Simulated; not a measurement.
# SnO2: random displacements

This session takes SnO2 and sets out to compute energies and forces of randomly disturbed cells.

Program: an electronic-structure code. Level of theory: DFT r2SCAN, scalar-relativistic, plane waves, PAW. These are calculated values, not measurements.

## Step 1: The system as given

It takes space group I4_1/amd (No. 141, tetragonal). The conventional cell has a = 4.000 Å, b = 4.000 Å, c = 10.247 Å, α = 90.00°, β = 90.00°, γ = 90.00°. Sn (site symmetry -4m2) is surrounded by 6 O at 2.06 to 2.09 Å. O (site symmetry 2mm) is surrounded by 3 Sn at 2.06 to 2.09 Å.

Coordinates:

```xyz
6
Lattice="-2.0001 2.0001 5.1237 2.0001 -2.0001 5.1237 2.0001 2.0001 -5.1237" Properties=species:S:1:pos:R:3 pbc="T T T"
Sn    0.0000    2.0001    2.5618
Sn    0.0000    0.0000    0.0000
O     0.0000    0.0000    8.1623
O     0.0000    2.0001    4.6469
O     0.0000    0.0000    2.0851
O     0.0000    2.0001    0.4767
```

It goes back to an entry of the Materials Project, which need not be the stable form.

No relaxation comes first: the listed cell is the starting point.

## Step 2: Zero of energy

The reference gives a free energy of -14351.9120 eV, pressure -0.89 GPa, largest force 0.051 eV/Å and gap on the mesh 2.28 eV. It was computed beforehand with the settings of the runs below.

## Step 3: Setting up random displacements

All atoms are moved at random with no net shift, in some cells together with a random strain.

## Step 4: rms move = 0.056 Å

input.yaml

```yaml
crystal:
  lattice:
    - [-2.0000686112, 2.0000686112, 5.1236788559]
    - [2.0000686112, -2.0000686112, 5.1236788559]
    - [2.0000686112, 2.0000686112, -5.1236788559]
  atoms:
    - { symbol: Sn, position: [0.7479023755, 0.2445013812, 0.4899002433] }
    - { symbol: Sn, position: [-0.0128176354, 0.0007381318, -0.004821905] }
    - { symbol: O, position: [0.8097680669, 0.8096209713, 0.01553147] }
    - { symbol: O, position: [0.9530631537, 0.4463067227, 0.4968951725] }
    - { symbol: O, position: [0.2185315393, 0.1946230111, 0.0049787866] }
    - { symbol: O, position: [0.5335525, 0.0542097819, 0.4975162325] }
basis:
  ecutwfc: 500
kpoints:
  mp_grid: { grid: [10, 10, 10] }
hamiltonian:
  xc: r2scan
scf:
  occupations: { method: gaussian, width: 0.05 }
output:
  forces: true
  stress: true
  eigenvalues: true
```

The run is started by

```
$ dft run input.yaml --threads 2 --pin off --max-ram 5120MiB --backend cpu --events-out ev --progress --plain --runs-dir out
```

Standard output, shortened:

```text
Warning: RAYON_NUM_THREADS=2 ignored (pool sized by the plan → 2); use --threads N
[...]
Pseudopotentials: kind: paw
Pseudopotential: Sn, paw, valence charge 14, recommended cutoff 500 eV (meta_gga), Sn.paw
Pseudopotential: O, paw, valence charge 6, recommended cutoff 500 eV (meta_gga), O.paw
Functional definition: r2SCAN
[...]
Crystal: 6 atoms, lattice volume = 81.984 Å³
Basis set: ecut = 500 eV, 2099 PW (Γ), FFT grids on a1+a3, a2+a3, a3, exchange–correlation on 120×120×180 points (64 copies of the dense FFT grid, shifted against one another)
Bands: 32, of which v1, the nominal top of the filled ones, is band 26 counted from 1 (25 counted from 0)
Symmetry: 1 space group operations
Space group: P1 (ITA 1), of the structure as read, at distance tolerance 4.3e-5 Å
k-points: 504 of 1000 (time reversal used)
[...]
SCF iter   1: F=—  HF=-14351.592199 eV  |F-HF|=—  |Δ(HF+E_count)|=         —  Δρ=1.10e-2  dr2=7.63e-2  dr2_τ=2.81e-1  ethr=1.77e-3  ⟨swp⟩=6.1  Hψ=71405  notcnv=0  defer=54
[...]
SCF iter   8: F=-14351.701229 eV  HF=-14351.701229 eV  |F-HF|=2.52e-8  |Δ(HF+E_count)|=   9.68e-8  Δρ=6.72e-6  dr2=3.84e-8  dr2_τ=2.55e-9  ethr=1.92e-10  ⟨swp⟩=9.5  Hψ=68310  notcnv=0
[...]
SCF converged after 8 iterations
Free energy (F): -14351.701229 eV
[...]
E sigma→0 (E₀):  -14351.701229 eV
Fermi energy:    7.723235 eV
[...]
--- Forces (eV/Å), atoms counted from 1 ---
  atom   1  Sn     0.88366687     1.07231593    -0.70378541
  atom   2  Sn    -0.64404332    -0.03491625     1.58562360
  atom   3  O     -1.32901538    -0.00121069    -1.26864693
  atom   4  O      1.07808598    -0.16320697     0.42424528
  atom   5  O      0.13650921    -1.88162541    -0.35667205
  atom   6  O     -0.12519822     1.00861839     0.31922016
[...]
--- Stress (GPa, compression-positive) ---
        2.362259       0.055068      -0.908513
        0.055068      -1.560583      -1.043610
       -0.908514      -1.043610       2.201549
  P = ⅓ Tr σ = 1.0011 GPa (10.011 kbar)
--- Band table (eV; the first three rows and the last of 504) ---
[...]
```

It took 2.4 min on 2 threads of Arm Neoverse V1, shared host; peak memory 1.4 GiB.

## Step 5: Point rms move = 0.330 Å

input.yaml

```yaml
crystal:
  lattice:
    - [-2.0742429048, 2.1035587753, 5.052742931]
    - [2.1541657813, -2.0742621996, 5.0725053084]
    - [2.0836145601, 2.0836338549, -5.0413067807]
  atoms:
    - { symbol: Sn, position: [0.8060930073, 0.3126438178, 0.59197551] }
    - { symbol: Sn, position: [-0.0017856499, 0.0029781624, 0.0189877958] }
    - { symbol: O, position: [0.6883679187, 0.7748162722, -0.1171337406] }
    - { symbol: O, position: [0.9437917827, 0.497126662, 0.5238411147] }
    - { symbol: O, position: [0.2748167416, 0.1316577357, -0.051749561] }
    - { symbol: O, position: [0.5387161997, 0.0307773499, 0.5340788811] }
basis:
  ecutwfc: 500
kpoints:
  mp_grid: { grid: [10, 10, 10] }
hamiltonian:
  xc: r2scan
scf:
  occupations: { method: gaussian, width: 0.05 }
output:
  forces: true
  stress: true
  eigenvalues: true
```

The run is started by

```
$ dft run input.yaml --threads 2 --pin off --max-ram 5120MiB --backend cpu --events-out ev --progress --plain --runs-dir out
```

Standard output, shortened:

```text
[...]
SCF converged after 9 iterations
Free energy (F): -14348.713247 eV
[...]
E sigma→0 (E₀):  -14348.713247 eV
Fermi energy:    6.275283 eV
[...]
--- Forces (eV/Å), atoms counted from 1 ---
  atom   1  Sn    -2.31941351    -0.20680677    -2.88455687
  atom   2  Sn     0.50396874     0.23887113     1.64288226
  atom   3  O      1.68204773     2.09015962     0.43094072
  atom   4  O     -2.30145992     0.78528422     0.63921079
  atom   5  O      2.03777170    -1.98947855    -1.99204936
  atom   6  O      0.39707860    -0.91802457     2.16360006
[...]
--- Stress (GPa, compression-positive) ---
       -3.318423      -2.934853      -0.719589
       -2.934854     -23.135776      -4.121367
       -0.719588      -4.121368      -9.077470
  P = ⅓ Tr σ = -11.8439 GPa (-118.439 kbar)
--- Band table (eV; the first three rows and the last of 504) ---
[...]
```

Wall time 2.8 min (2 threads of Arm Neoverse V1, shared host); peak memory 1.7 GiB.

## Step 6: Point rms move = 0.150 Å

input.yaml

```yaml
crystal:
  lattice:
    - [-1.8876648568, 1.839151445, 5.4733309762]
    - [1.706303605, -2.0529319615, 5.4859860928]
    - [2.153082012, 2.3183491166, -5.5567818935]
  atoms:
    - { symbol: Sn, position: [0.7616622529, 0.246857698, 0.4992270398] }
    - { symbol: Sn, position: [-0.0116681818, -0.0065808716, 0.001034761] }
    - { symbol: O, position: [0.7750430391, 0.7879120377, -0.0462704343] }
    - { symbol: O, position: [1.0042998191, 0.4582171913, 0.5655362028] }
    - { symbol: O, position: [0.1723269753, 0.1922571874, -0.01982669] }
    - { symbol: O, position: [0.5483360953, 0.0713367571, 0.5002991207] }
basis:
  ecutwfc: 500
kpoints:
  mp_grid: { grid: [10, 10, 10] }
hamiltonian:
  xc: r2scan
scf:
  occupations: { method: gaussian, width: 0.05 }
output:
  forces: true
  stress: true
  eigenvalues: true
```

The run is started by

```
$ dft run input.yaml --threads 2 --pin off --max-ram 5120MiB --backend cpu --events-out ev --progress --plain --runs-dir out
```

Standard output, shortened:

```text
[...]
SCF converged after 9 iterations
Free energy (F): -14350.452517 eV
[...]
E sigma→0 (E₀):  -14350.452517 eV
Fermi energy:    6.819191 eV
[...]
--- Forces (eV/Å), atoms counted from 1 ---
  atom   1  Sn    -1.42992397    -0.25434333    -3.26988260
  atom   2  Sn     1.62674109    -0.11975695     4.39578724
  atom   3  O      2.38346882    -0.02672009    -0.23542409
  atom   4  O     -2.24839320    -0.60546414    -0.60915151
  atom   5  O     -0.06114254     1.08501121     0.65092066
  atom   6  O     -0.27077666    -0.07876101    -0.93225467
[...]
--- Stress (GPa, compression-positive) ---
       11.497404      -5.737476       2.339287
       -5.737477     -19.000137       4.801628
        2.339287       4.801629     -10.216945
  P = ⅓ Tr σ = -5.9066 GPa (-59.066 kbar)
--- Band table (eV; the first three rows and the last of 504) ---
[...]
```

Run time: 2.8 min. Hardware: 2 threads of Arm Neoverse V1, shared host; peak memory 1.5 GiB.

## Step 7: Point rms move = 0.235 Å

input.yaml

```yaml
crystal:
  lattice:
    - [-1.9507455919, 1.5545247671, 4.9776060994]
    - [1.9924607689, -2.0446007297, 5.1851949815]
    - [2.1146379233, 2.2084930611, -5.1689111318]
  atoms:
    - { symbol: Sn, position: [0.7264980561, 0.2564789456, 0.471402905] }
    - { symbol: Sn, position: [0.025417768, -0.0281738759, 0.011281503] }
    - { symbol: O, position: [0.8031891024, 0.8254087064, 0.0562901888] }
    - { symbol: O, position: [1.0105959665, 0.4012476313, 0.4828550136] }
    - { symbol: O, position: [0.1239967743, 0.2027752026, -0.0497109997] }
    - { symbol: O, position: [0.5603023327, 0.0922633899, 0.5278813893] }
basis:
  ecutwfc: 500
kpoints:
  mp_grid: { grid: [10, 10, 10] }
hamiltonian:
  xc: r2scan
scf:
  occupations: { method: gaussian, width: 0.05 }
output:
  forces: true
  stress: true
  eigenvalues: true
```

The run is started by

```
$ dft run input.yaml --threads 2 --pin off --max-ram 5120MiB --backend cpu --events-out ev --progress --plain --runs-dir out
```

Standard output, shortened:

```text
Warning: RAYON_NUM_THREADS=2 ignored (pool sized by the plan → 2); use --threads N
[...]
Pseudopotentials: kind: paw
Pseudopotential: Sn, paw, valence charge 14, recommended cutoff 500 eV (meta_gga), Sn.paw
Pseudopotential: O, paw, valence charge 6, recommended cutoff 500 eV (meta_gga), O.paw
Functional definition: r2SCAN
[...]
Crystal: 6 atoms, lattice volume = 78.202 Å³
Basis set: ecut = 500 eV, 1975 PW (Γ), FFT grids on a1+a3, a2+a3, −a1, exchange–correlation on 120×120×180 points (64 copies of the dense FFT grid, shifted against one another)
Bands: 32, of which v1, the nominal top of the filled ones, is band 26 counted from 1 (25 counted from 0)
Symmetry: 1 space group operations
Space group: P1 (ITA 1), of the structure as read, at distance tolerance 4.3e-5 Å
k-points: 504 of 1000 (time reversal used)
[...]
SCF iter   1: F=—  HF=-14348.086122 eV  |F-HF|=—  |Δ(HF+E_count)|=         —  Δρ=1.23e-2  dr2=1.03e-1  dr2_τ=3.50e-1  ethr=1.77e-3  ⟨swp⟩=6.2  Hψ=72869  notcnv=0  defer=87
[...]
SCF iter   9: F=-14348.218911 eV  HF=-14348.218911 eV  |F-HF|=2.71e-9  |Δ(HF+E_count)|=   1.18e-8  Δρ=4.07e-6  dr2=1.30e-8  dr2_τ=8.61e-10  ethr=1.92e-10  ⟨swp⟩=5.0  Hψ=55249  notcnv=0
[...]
SCF converged after 9 iterations
Free energy (F): -14348.218911 eV
[...]
E sigma→0 (E₀):  -14348.218911 eV
Fermi energy:    8.759098 eV
[...]
--- Forces (eV/Å), atoms counted from 1 ---
  atom   1  Sn     2.29573364    -0.85022180     1.12451495
  atom   2  Sn    -2.78956595    -4.29897440    -0.60070669
  atom   3  O     -4.97331816    -0.50382984     1.20432975
  atom   4  O      6.38059998    -0.89024173    -1.49226244
  atom   5  O      0.28039111     6.23556936     3.39043569
  atom   6  O     -1.19387917     0.30768783    -3.62631969
[...]
--- Stress (GPa, compression-positive) ---
       11.895463      -2.220031       2.783990
       -2.220029      29.248948      20.215646
        2.783992      20.215644      18.361728
  P = ⅓ Tr σ = 19.8354 GPa (198.354 kbar)
--- Band table (eV; the first three rows and the last of 504) ---
[...]
```

Wall time 2.8 min (2 threads of Arm Neoverse V1, shared host); peak memory 1.4 GiB.

## Step 8: rms move = 0.178 Å

input.yaml

```yaml
crystal:
  lattice:
    - [-2.0000686112, 2.0000686112, 5.1236788559]
    - [2.0000686112, -2.0000686112, 5.1236788559]
    - [2.0000686112, 2.0000686112, -5.1236788559]
  atoms:
    - { symbol: Sn, position: [0.7364045606, 0.2453059281, 0.4668435458] }
    - { symbol: Sn, position: [0.0237477994, 0.0123644748, 0.0476228996] }
    - { symbol: O, position: [0.8577131768, 0.8202770644, 0.0627476765] }
    - { symbol: O, position: [0.9569599701, 0.4181965889, 0.4681296894] }
    - { symbol: O, position: [0.1825322869, 0.2219737955, 0.0204310026] }
    - { symbol: O, position: [0.4926422063, 0.0318821482, 0.4342251861] }
basis:
  ecutwfc: 500
kpoints:
  mp_grid: { grid: [10, 10, 10] }
hamiltonian:
  xc: r2scan
scf:
  occupations: { method: gaussian, width: 0.05 }
output:
  forces: true
  stress: true
  eigenvalues: true
```

The run is started by

```
$ dft run input.yaml --threads 2 --pin off --max-ram 5120MiB --backend cpu --events-out ev --progress --plain --runs-dir out
```

Standard output, shortened:

```text
Warning: RAYON_NUM_THREADS=2 ignored (pool sized by the plan → 2); use --threads N
[...]
Pseudopotentials: kind: paw
Pseudopotential: Sn, paw, valence charge 14, recommended cutoff 500 eV (meta_gga), Sn.paw
Pseudopotential: O, paw, valence charge 6, recommended cutoff 500 eV (meta_gga), O.paw
Functional definition: r2SCAN
[...]
Crystal: 6 atoms, lattice volume = 81.984 Å³
Basis set: ecut = 500 eV, 2099 PW (Γ), FFT grids on a1+a3, a2+a3, a3, exchange–correlation on 120×120×180 points (64 copies of the dense FFT grid, shifted against one another)
Bands: 32, of which v1, the nominal top of the filled ones, is band 26 counted from 1 (25 counted from 0)
Symmetry: 1 space group operations
Space group: P1 (ITA 1), of the structure as read, at distance tolerance 4.3e-5 Å
k-points: 504 of 1000 (time reversal used)
[...]
SCF iter   1: F=—  HF=-14349.395401 eV  |F-HF|=—  |Δ(HF+E_count)|=         —  Δρ=1.12e-2  dr2=8.51e-2  dr2_τ=3.51e-1  ethr=1.77e-3  ⟨swp⟩=6.3  Hψ=73319  notcnv=0  defer=74
[...]
SCF iter   9: F=-14349.517705 eV  HF=-14349.517705 eV  |F-HF|=1.17e-8  |Δ(HF+E_count)|=   1.83e-8  Δρ=5.08e-6  dr2=2.12e-8  dr2_τ=8.82e-10  ethr=1.92e-10  ⟨swp⟩=5.0  Hψ=54999  notcnv=0
[...]
SCF converged after 9 iterations
Free energy (F): -14349.517705 eV
[...]
E sigma→0 (E₀):  -14349.517705 eV
Fermi energy:    7.775348 eV
[...]
--- Forces (eV/Å), atoms counted from 1 ---
  atom   1  Sn     1.58936786     0.63263047    -2.65895367
  atom   2  Sn    -4.24867567    -7.31770304     1.94189066
  atom   3  O     -2.66457222    -0.65175874    -3.33918068
  atom   4  O      6.39543904    -0.94813884    -0.33291119
  atom   5  O     -0.29673058    -1.24929351     2.09428239
  atom   6  O     -0.77484104     9.53423898     2.29484082
[...]
--- Stress (GPa, compression-positive) ---
       16.829206      -5.186670      -1.869183
       -5.186673      15.303237       5.397393
       -1.869184       5.397396      15.796072
  P = ⅓ Tr σ = 15.9762 GPa (159.762 kbar)
--- Band table (eV; the first three rows and the last of 504) ---
[...]
```

Wall time 2.8 min (2 threads of Arm Neoverse V1, shared host); peak memory 1.4 GiB.

## Step 9: All points together

The scan, with free energies counted from the undisturbed cell:

```csv
rms move (Å),ΔE (meV/atom),largest force (eV/Å),shortest distance (Å),pressure (GPa),gap on the mesh (eV)
0.000,0.0,0.05,2.06,-0.9,2.28
0.056,35.1,1.92,1.99,1.0,2.26
0.150,243.2,4.69,1.93,-5.9,0.84
0.178,399.0,9.84,1.76,16.0,2.21
0.235,615.5,7.10,1.86,19.8,1.01
0.330,533.1,3.71,1.96,-11.8,0.56
```

## Step 10: Results

| quantity | value |
| --- | --- |
| costliest cell | 615.5 meV/atom at an rms move of 0.235 Å |

In words: The cost runs from 35.1 to 615.5 meV/atom. Energy over the square of the rms move lies between 4.9 and 12.6 eV/Å² per atom; a harmonic solid under isotropic random moves would keep it roughly constant, while strain and close contacts change it. The gap on the mesh stays between 0.56 and 2.28 eV.

Spin-orbit coupling is left out, though the cell holds Sn; it can move the gap.
